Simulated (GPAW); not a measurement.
# NbRu3C (Pm-3m) in GPAW: settings compared

Aim: see how the results for NbRu3C move with the level of theory and the settings. Levels: PBEsol, LDA. Tasks: band structure, equation of state.

Everything below comes from runs of GPAW 26.7.0. Logs are shortened: lines on timing, memory, paths and dates and some standing lists are left out, and cuts for length are marked. The log counts tension as positive stress, the text compression.

### Step 1. The crystal as given

Symmetry: Pm-3m, No. 221, cubic system. The conventional cell has a = 4.065 Å, b = 4.065 Å, c = 4.065 Å, α = 90.00°, β = 90.00°, γ = 90.00°. Ru (site symmetry 4/mmm) has 2 C at 2.03 Å as nearest neighbours. Around Nb (site symmetry m-3m) lie 12 Ru at 2.87 Å. C (site symmetry m-3m) is surrounded by 6 Ru at 2.03 Å.

The cell comes from a database or a generator and needn't be the stable form of this composition.

### Step 2. Band structure, PBEsol

run.py reads:

```python
from ase import Atoms
from ase.dft.bandgap import bandgap
from ase.io import write
from ase.units import GPa
from gpaw import GPAW, PW, setup_paths

setup_paths.insert(0, '.')

atoms = Atoms(['Ru', 'Ru', 'Ru', 'Nb', 'C'],
              cell=[[4.065138, 0.0, 0.0],
                    [0.0, 4.065138, 0.0],
                    [0.0, 0.0, 4.065138]],
              scaled_positions=[[0.5, 0.5, 0.0],
                                [0.5, 0.0, 0.5],
                                [0.0, 0.5, 0.5],
                                [0.0, 0.0, 0.0],
                                [0.5, 0.5, 0.5]],
              pbc=True)

calc = GPAW(mode=PW(800),
            xc='PBEsol',
            kpts={'size': (5, 5, 5), 'gamma': True},
            occupations={'name': 'fermi-dirac', 'width': 0.05},
            nbands=56,
            convergence={'density': 1e-05, 'energy': 1e-05},
            maxiter=150,
            txt='gpaw.txt')
atoms.calc = calc
energy = atoms.get_potential_energy()
forces = atoms.get_forces()
stress = atoms.get_stress()
calc.write('gs.gpw')
write('result.traj', atoms)
print(f'Energy: {energy:.6f} eV')
print('Forces (eV/A):')
print(forces.round(4))
print('Stress (GPa):', (stress / GPa).round(3))
print('Fermi level:', round(calc.get_fermi_level(), 4), 'eV')
print(f'Gap: {bandgap(calc)[0]:.4f} eV, direct: {bandgap(calc, direct=True)[0]:.4f} eV')

path = atoms.cell.bandpath('GXMGRX,MR', npoints=60, eps=1e-4)
bs_calc = calc.fixed_density(kpts=path, symmetry='off', nbands=77,
                             convergence={'bands': 'CBM+6.0', 'eigenstates': 1e-6}, txt='bands.txt')
bs = bs_calc.band_structure()
bs.write('bs.json')
print(f'Gap on the path: {bandgap(bs_calc)[0]:.4f} eV')
```

Potentials or basis: PAW data sets generated in the run's folder for this functional, pw.

The run is started by

```
$ gpaw-setup -f PBEsol C Nb Ru
$ OMP_NUM_THREADS=1 python run.py
```

gpaw.txt:

```text
__  _  _
 | _ |_)|_||  |
 |__||  | ||/\| - 26.7.0

Input parameters:
  mode=PW(ecut=800.0),
  convergence={'density': 1e-05, 'energy': 1e-05},
  kpts=MonkhorstPack(size=(5, 5, 5), gamma=True),
  maxiter=150,
  nbands=56,
  occupations=Occupations(name='fermi-dirac', width=0.05),
  xc=XC(name='PBEsol')

Diagonalizing LCAO Hamiltonian
Converting LCAO to pw mode
   .---------.
  /|         |
 * |         |
 | |         |
 |Ru   C     |
 | .--Ru-----.
 |/    Ru   /
 Nb--------*

Atoms  # Å, Bohr magnetons
|   | symbol |        x |        y |        z |    initial magnetic moments |
|---|--------|----------|----------|----------|-----------------------------|
| 0 |     Ru | 2.032569 | 2.032569 | 0.000000 | ( 0.0000,  0.0000,  0.0000) |
| 1 |     Ru | 2.032569 | 0.000000 | 2.032569 | ( 0.0000,  0.0000,  0.0000) |
| 2 |     Ru | 0.000000 | 2.032569 | 2.032569 | ( 0.0000,  0.0000,  0.0000) |
| 3 |     Nb | 0.000000 | 0.000000 | 0.000000 | ( 0.0000,  0.0000,  0.0000) |
| 4 |      C | 2.032569 | 2.032569 | 2.032569 | ( 0.0000,  0.0000,  0.0000) |

Unit cell  # Å
| periodic |        x |        y |        z |  lengths |    angles |
|----------|----------|----------|----------|----------|-----------|
|      yes | 4.065138 | 0.000000 | 0.000000 | 4.065138 | 90.000000 |
|      yes | 0.000000 | 4.065138 | 0.000000 | 4.065138 | 90.000000 |
|      yes | 0.000000 | 0.000000 | 4.065138 | 4.065138 | 90.000000 |

Number of symmetries: 48
Symmetry operations  # r_c * U_cc + t_c -> r_c
|    | kind |            matrix            |
|----|------|------------------------------|
|  0 |  E   |  1, 0, 0,  0, 1, 0,  0, 0, 1 |
|  1 |  σ   |  1, 0, 0,  0, 1, 0,  0, 0,-1 |
|  2 |  σ   |  1, 0, 0,  0, 0, 1,  0, 1, 0 |
|  3 |  C4  |  1, 0, 0,  0, 0, 1,  0,-1, 0 |
|  4 |  C4  |  1, 0, 0,  0, 0,-1,  0, 1, 0 |
|  5 |  σ   |  1, 0, 0,  0, 0,-1,  0,-1, 0 |
|  6 |  σ   |  1, 0, 0,  0,-1, 0,  0, 0, 1 |
|  7 |  C2  |  1, 0, 0,  0,-1, 0,  0, 0,-1 |
|  8 |  σ   |  0, 1, 0,  1, 0, 0,  0, 0, 1 |
|  9 |  C2  |  0, 1, 0,  1, 0, 0,  0, 0,-1 |
| 10 |  C3  |  0, 1, 0,  0, 0, 1,  1, 0, 0 |
| 11 |  S6  |  0, 1, 0,  0, 0, 1, -1, 0, 0 |
| 12 |  S6  |  0, 1, 0,  0, 0,-1,  1, 0, 0 |
| 13 |  C3  |  0, 1, 0,  0, 0,-1, -1, 0, 0 |
| 14 |  C4  |  0, 1, 0, -1, 0, 0,  0, 0, 1 |
| 15 |  S4  |  0, 1, 0, -1, 0, 0,  0, 0,-1 |
| 16 |  C3  |  0, 0, 1,  1, 0, 0,  0, 1, 0 |
| 17 |  S6  |  0, 0, 1,  1, 0, 0,  0,-1, 0 |
| 18 |  σ   |  0, 0, 1,  0, 1, 0,  1, 0, 0 |
| 19 |  C4  |  0, 0, 1,  0, 1, 0, -1, 0, 0 |
| 20 |  C2  |  0, 0, 1,  0,-1, 0,  1, 0, 0 |
| 21 |  S4  |  0, 0, 1,  0,-1, 0, -1, 0, 0 |
| 22 |  S6  |  0, 0, 1, -1, 0, 0,  0, 1, 0 |
| 23 |  C3  |  0, 0, 1, -1, 0, 0,  0,-1, 0 |
| 24 |  S6  |  0, 0,-1,  1, 0, 0,  0, 1, 0 |
| 25 |  C3  |  0, 0,-1,  1, 0, 0,  0,-1, 0 |
| 26 |  C4  |  0, 0,-1,  0, 1, 0,  1, 0, 0 |
| 27 |  σ   |  0, 0,-1,  0, 1, 0, -1, 0, 0 |
| 28 |  S4  |  0, 0,-1,  0,-1, 0,  1, 0, 0 |
| 29 |  C2  |  0, 0,-1,  0,-1, 0, -1, 0, 0 |
| 30 |  C3  |  0, 0,-1, -1, 0, 0,  0, 1, 0 |
| 31 |  S6  |  0, 0,-1, -1, 0, 0,  0,-1, 0 |
| 32 |  C4  |  0,-1, 0,  1, 0, 0,  0, 0, 1 |
| 33 |  S4  |  0,-1, 0,  1, 0, 0,  0, 0,-1 |
| 34 |  S6  |  0,-1, 0,  0, 0, 1,  1, 0, 0 |
| 35 |  C3  |  0,-1, 0,  0, 0, 1, -1, 0, 0 |
| 36 |  C3  |  0,-1, 0,  0, 0,-1,  1, 0, 0 |
| 37 |  S6  |  0,-1, 0,  0, 0,-1, -1, 0, 0 |
| 38 |  σ   |  0,-1, 0, -1, 0, 0,  0, 0, 1 |
| 39 |  C2  |  0,-1, 0, -1, 0, 0,  0, 0,-1 |
| 40 |  σ   | -1, 0, 0,  0, 1, 0,  0, 0, 1 |
| 41 |  C2  | -1, 0, 0,  0, 1, 0,  0, 0,-1 |
| 42 |  C2  | -1, 0, 0,  0, 0, 1,  0, 1, 0 |
| 43 |  S4  | -1, 0, 0,  0, 0, 1,  0,-1, 0 |
| 44 |  S4  | -1, 0, 0,  0, 0,-1,  0, 1, 0 |
| 45 |  C2  | -1, 0, 0,  0, 0,-1,  0,-1, 0 |
| 46 |  C2  | -1, 0, 0,  0,-1, 0,  0, 0, 1 |
| 47 |  i   | -1, 0, 0,  0,-1, 0,  0, 0,-1 |

BZ-sampling:
  Number of BZ points: 125
  Number of IBZ points: 10

  Monkhorst-Pack size: [5, 5, 5]
  Monkhorst-Pack shift: [0, 0, 0]

K-points  # in reciprocal-cell coordinates
|   |                                coordinates |     weight |
|---|--------------------------------------------|------------|
| 0 | (  0.00000000,   0.00000000,   0.00000000) | 0.00800000 |
| 1 | (  0.20000000,   0.00000000,   0.00000000) | 0.04800000 |
| 2 | (  0.20000000,   0.20000000,   0.00000000) | 0.09600000 |
| 3 | (  0.20000000,   0.20000000,   0.20000000) | 0.06400000 |
| 4 | (  0.40000000,   0.00000000,   0.00000000) | 0.04800000 |
| 5 | (  0.40000000,   0.20000000,   0.00000000) | 0.19200000 |
| 6 | (  0.40000000,   0.20000000,   0.20000000) | 0.19200000 |
| 7 | (  0.40000000,   0.40000000,   0.00000000) | 0.09600000 |
| 8 | (  0.40000000,   0.40000000,   0.20000000) | 0.19200000 |
| 9 | (  0.40000000,   0.40000000,   0.40000000) | 0.06400000 |

Plane wave coefficients: 3482
Cutoff: 800.0 eV

Spin-components: 1 (collinear spins)
Bands:           56
Projectors:      29
Spin-degeneracy: 2
Datatype:        complex128

Parallelization:
  kpt:    1
  domain: 1
  band:   1

Density:
  Valence electrons: 65.0
  Components: 1
  Grid points: [27 27 27]
  Charge: 0.0  # |e|

Potential:
  Grid points: [27 27 27]

species:
  Ru:
    name:    Ruthenium
    Z:       44.0
    valence: 16
    core:    28
    charge:  0.0  # [|e|]
    compensation charges:
      type: gauss
      rc: 0.39  # [Å]
      lmax: 2
    cutoffs:
      filter: 2.16  # [Å]
      core: 1.30  # [Å]
    projectors
    | kind |    occ | energy [eV] | rcut [Å] |
    |------|--------|-------------|----------|
    |   4s |  2.000 |     -76.260 |    1.281 |
    |   5s |  1.000 |      -4.265 |    1.281 |
    |   4p |  6.000 |     -46.387 |    1.286 |
    |   5p |  0.000 |      -0.866 |    1.286 |
    |   4d |  7.000 |      -5.218 |    1.254 |
    |    d |        |      21.994 |    1.254 |

    Using partial waves for Ru as LCAO basis

  Nb:
    name:    Niobium
    Z:       41.0
    valence: 13
    core:    28
    charge:  0.0  # [|e|]
    compensation charges:
      type: gauss
      rc: 0.40  # [Å]
      lmax: 2
    cutoffs:
      filter: 2.35  # [Å]
      core: 1.51  # [Å]
    projectors
    | kind |    occ | energy [eV] | rcut [Å] |
    |------|--------|-------------|----------|
    |   4s |  2.000 |     -58.318 |    1.323 |
    |   5s |  1.000 |      -4.011 |    1.323 |
    |   4p |  6.000 |     -34.497 |    1.323 |
    |   5p |  0.000 |      -1.086 |    1.323 |
    |   4d |  4.000 |      -3.056 |    1.244 |
    |    d |        |      24.155 |    1.244 |

    Using partial waves for Nb as LCAO basis

  C:
    name:    Carbon
    Z:       6.0
    valence: 4
    core:    2
    charge:  0.0  # [|e|]
    compensation charges:
      type: gauss
      rc: 0.20  # [Å]
      lmax: 2
    cutoffs:
      filter: 1.14  # [Å]
      core: 1.14  # [Å]
    projectors
    | kind |    occ | energy [eV] | rcut [Å] |
    |------|--------|-------------|----------|
    |   2s |  2.000 |     -13.648 |    0.635 |
    |   2p |  2.000 |      -5.232 |    0.635 |
    |    s |        |      13.563 |    0.635 |
    |    p |        |      21.979 |    0.635 |
    |    d |        |       0.000 |    0.635 |

    Using partial waves for C as LCAO basis

Reference energy: -474417.690201  # eV

eigensolver:
  PPCG
  Converge bands: occupied
  niter=2

density mixing:
  MSR1-Mixer
  Pratt-step length: 0.05
  Maximum mixing coefficient: 0.75
  Old densities: 10
  SVD Regularization: 0.005
  Good broyden scale: 1.0
  Trust region scale: 1.0
  Backstep threshold: 4.0
  History deletion threshold: 6.0
  Fourier metric: weight=20.0, sigma=0.015

occupation numbers:
  Fermi-Dirac:
    width: 0.0500  # eV

poisson solver:
  ecut: 6400.0  # eV

xc functional:
  name: PBEsol with 2 nearest neighbor stencil

convergence criteria:
[... 6 lines left out ...]
|iter     | |      energy | eigst |  dens |
|---------|-|-------------|-------|-------|
|iter:   1| |  -57.229068 | +0.36 |       |
|iter:   2| |  -55.890878 | -1.74 | -1.00 |
|iter:   3| |  -52.409722 | -1.04 | -1.04 |
|iter:   4| |  -54.540735 | -1.66 | -1.49 |
|iter:   5| |  -52.152294 | -2.01 | -1.21 |
|iter:   6| |  -52.135853 | -2.85 | -1.85 |
|iter:   7| |  -52.091699 | -3.70 | -1.83 |
|iter:   8| |  -52.089814 | -4.29 | -2.46 |
|iter:   9| |  -52.089986 | -5.78 | -3.17 |
|iter:  10| |  -52.090008c| -7.05 | -4.04 |
|iter:  11| |  -52.090003c| -7.63c| -4.53 |
|iter:  12| |  -52.090004c| -8.37c| -5.32c|

Converged in 12 steps
Energy contributions relative to reference atoms: (reference = -474417.690201)

Energy contributions:
  Kinetic:         -14.591785
  Coulomb:          -3.325000
  Zero:             -0.776669
  External:          0.000000
  Xc:              -33.380957
  Entropy:          -0.031187
  Spinorbit:         0.000000
  ----------------------------
  Free energy:     -52.105597
  Extrapolated:    -52.090004

dipole moment: (-29.164210, -29.164210, -29.164210)  # |e|*Ang

Fermi level: 12.560
Eigenvalues  # (at kpt = [0.000, 0.000, 0.000])
| band index |      eig [eV] | occ [0-2] |
|------------|---------------|-----------|
|          0 |       -60.575 |     2.000 |
|        ... |               |           |
|         23 |         9.344 |     2.000 |
|         24 |         9.344 |     2.000 |
|         25 |         9.344 |     2.000 |
|         26 |        10.041 |     2.000 |
|         27 |        10.041 |     2.000 |
|         28 |        10.041 |     2.000 |
[... 8 lines left out ...]
|         37 |        15.496 |     0.000 |
|         38 |        15.496 |     0.000 |
|        ... |               |           |
|         55 |        34.898 |     0.000 |

No gap
No difference between direct/indirect transitions

Forces  # eV/Ang
|       x |        y |       z |
|---------|----------|---------|
| 0.00000 |  0.00000 | 0.00000 |  # Ru   0
| 0.00000 | -0.00000 | 0.00000 |  # Ru   1
| 0.00000 |  0.00000 | 0.00000 |  # Ru   2
| 0.00000 | -0.00000 | 0.00000 |  # Nb   3
| 0.00000 |  0.00000 | 0.00000 |  # C    4

Stress tensor  # eV/Ang^3
|        x |        y |        z |
|----------|----------|----------|
| 0.073812 | 0.000000 | 0.000000 |
| 0.000000 | 0.073812 | 0.000000 |
| 0.000000 | 0.000000 | 0.073812 |

# Writing to gs.gpw (mode='')
```

Wall time 2.7 min (1 thread of Arm Neoverse V2, shared host); peak memory 0.6 GiB.

What came out:

```yaml
Free_energy: -52.1056 eV
Pressure: -11.8 GPa
Band_gap_along_the_path: none (metal or under the smearing width)
```

Levels at the corners of the path, in eV from the Fermi level:
```
point  band 28  band 29  band 30  band 31  band 32  band 33  band 34  band 35  band 36  band 37
    Γ    -2.52    -2.52    -1.33    -1.33     0.65     0.66     0.66     0.66     1.84     1.84
    X    -1.92    -1.43    -1.36    -1.36    -0.71    -0.28    -0.28     0.54     0.66     0.93
    M    -2.77    -2.77    -2.36    -1.57    -1.24    -0.86     0.37     0.37     0.44     1.68
    Γ    -2.52    -2.52    -1.33    -1.33     0.65     0.66     0.66     0.66     1.84     1.84
    R    -2.02    -2.02     0.20     0.20     0.20     0.44     0.44     0.44     1.17     1.17
    X    -1.92    -1.43    -1.36    -1.36    -0.71    -0.28    -0.28     0.54     0.66     0.93
    M    -2.77    -2.77    -2.36    -1.57    -1.24    -0.86     0.37     0.37     0.44     1.68
    R    -2.02    -2.02     0.20     0.20     0.20     0.44     0.44     0.44     1.17     1.17
```

### Step 3. Band structure, LDA

Changes to run.py since step 2:

```diff
@@ -4,5 +4,3 @@
 from ase.units import GPa
-from gpaw import GPAW, PW, setup_paths
-
-setup_paths.insert(0, '.')
+from gpaw import GPAW, PW
 
@@ -20,3 +18,3 @@
 calc = GPAW(mode=PW(800),
-            xc='PBEsol',
+            xc='LDA',
             kpts={'size': (5, 5, 5), 'gamma': True},
```

Potentials or basis: the program's PAW data sets (release 1.2.1) made for this functional, pw.

The run is started by

```
$ OMP_NUM_THREADS=1 python run.py
```

Wall time 2.6 min (1 thread of Arm Neoverse V2, shared host); peak memory 0.6 GiB.

It converged, with:

| Quantity | Value |
| --- | --- |
| Free energy | -54.6148 eV |
| Pressure | -17.6 GPa |
| Band gap along the path | none (metal or under the smearing width) |

Levels at the corners of the path, in eV from the Fermi level:
```tsv
point	band 29	band 30	band 31	band 32	band 33	band 34	band 35	band 36
Γ	-2.52	-1.33	-1.33	0.65	0.66	0.66	0.66	1.84
X	-1.42	-1.36	-1.36	-0.71	-0.29	-0.29	0.54	0.67
M	-2.76	-2.34	-1.57	-1.24	-0.86	0.37	0.37	0.44
Γ	-2.52	-1.33	-1.33	0.65	0.66	0.66	0.66	1.84
R	-2.02	0.26	0.26	0.26	0.44	0.44	0.44	1.17
X	-1.42	-1.36	-1.36	-0.71	-0.29	-0.29	0.54	0.67
M	-2.76	-2.34	-1.57	-1.24	-0.86	0.37	0.37	0.44
R	-2.02	0.26	0.26	0.26	0.44	0.44	0.44	1.17
```

### Step 4. Equation of state, LDA

run.py reads:

```python
from ase import Atoms
from ase.eos import EquationOfState
from ase.io import Trajectory
from ase.units import GPa
from gpaw import GPAW, PW

atoms = Atoms(['Ru', 'Ru', 'Ru', 'Nb', 'C'],
              cell=[[4.065138, 0.0, 0.0],
                    [0.0, 4.065138, 0.0],
                    [0.0, 0.0, 4.065138]],
              scaled_positions=[[0.5, 0.5, 0.0],
                                [0.5, 0.0, 0.5],
                                [0.0, 0.5, 0.5],
                                [0.0, 0.0, 0.0],
                                [0.5, 0.5, 0.5]],
              pbc=True)

traj = Trajectory('eos.traj', 'w')
volumes, energies = [], []
for x in [0.94, 0.96, 0.98, 1.0, 1.02, 1.04, 1.06]:
    a = atoms.copy()
    a.set_cell(atoms.cell * x**(1 / 3), scale_atoms=True)
    calc = GPAW(mode=PW(800),
                xc='LDA',
                kpts={'size': (5, 5, 5), 'gamma': True},
                occupations={'name': 'fermi-dirac', 'width': 0.05},
                nbands=56,
                convergence={'density': 1e-05, 'energy': 1e-05},
                maxiter=150,
                txt=f'eos-{x:.2f}.txt')
    a.calc = calc
    energies.append(a.get_potential_energy(force_consistent=True))
    volumes.append(a.get_volume())
    p = -a.get_stress()[:3].mean() / GPa
    calc.write(f'eos-{x:.2f}.gpw')
    traj.write(a)
    print(f'{x:.2f} {volumes[-1]:10.4f} A^3 {energies[-1]:14.6f} eV {p:9.3f} GPa', flush=True)

v0, e0, B = EquationOfState(volumes, energies, eos='birchmurnaghan').fit()
print(f'V0 = {v0:.4f} A^3, E0 = {e0:.6f} eV, B0 = {B / GPa:.2f} GPa')
```

The run is started by

```
$ OMP_NUM_THREADS=1 python run.py
```

It took 4.6 min on 1 thread of Arm Neoverse V2, shared host; peak memory 0.46 GiB.

It converged, with:

```
Equilibrium volume : 12.62 Å³/atom (rough: see the caveat)
Bulk modulus       : 323 GPa (rough)
```

Energy against volume, from the lowest point:
| volume (Å³/atom) | energy (meV/atom) |
| --- | --- |
| 12.629 | 0.00 |
| 12.898 | 5.89 |
| 13.167 | 22.00 |
| 13.436 | 47.16 |
| 13.704 | 80.38 |
| 13.973 | 120.76 |
| 14.242 | 167.49 |

Caveat: the minimum lies near or beyond the end of the volumes run.

### Step 5. The runs side by side

```tsv
task	level	potentials or basis	band path	band points	pressure (GPa)
band structure	PBEsol	PAW data sets generated in the run's folder for this functional, pw	GXMGRX,MR	60	-11.8
band structure	LDA	the program's PAW data sets (release 1.2.1) made for this functional, pw	GXMGRX,MR	60	-17.6
equation of state	LDA	the program's PAW data sets (release 1.2.1) made for this functional, pw	-	-	-
```

Alike in all rows: no spin polarisation; cell as given; k mesh 5 × 5 × 5; cutoff (eV) 800; smearing fermi-dirac 0.05 eV.

Caveats: the minimum lies near or beyond the end of the volumes run (some runs).

Absolute energies hang on the potentials; compare differences alone.
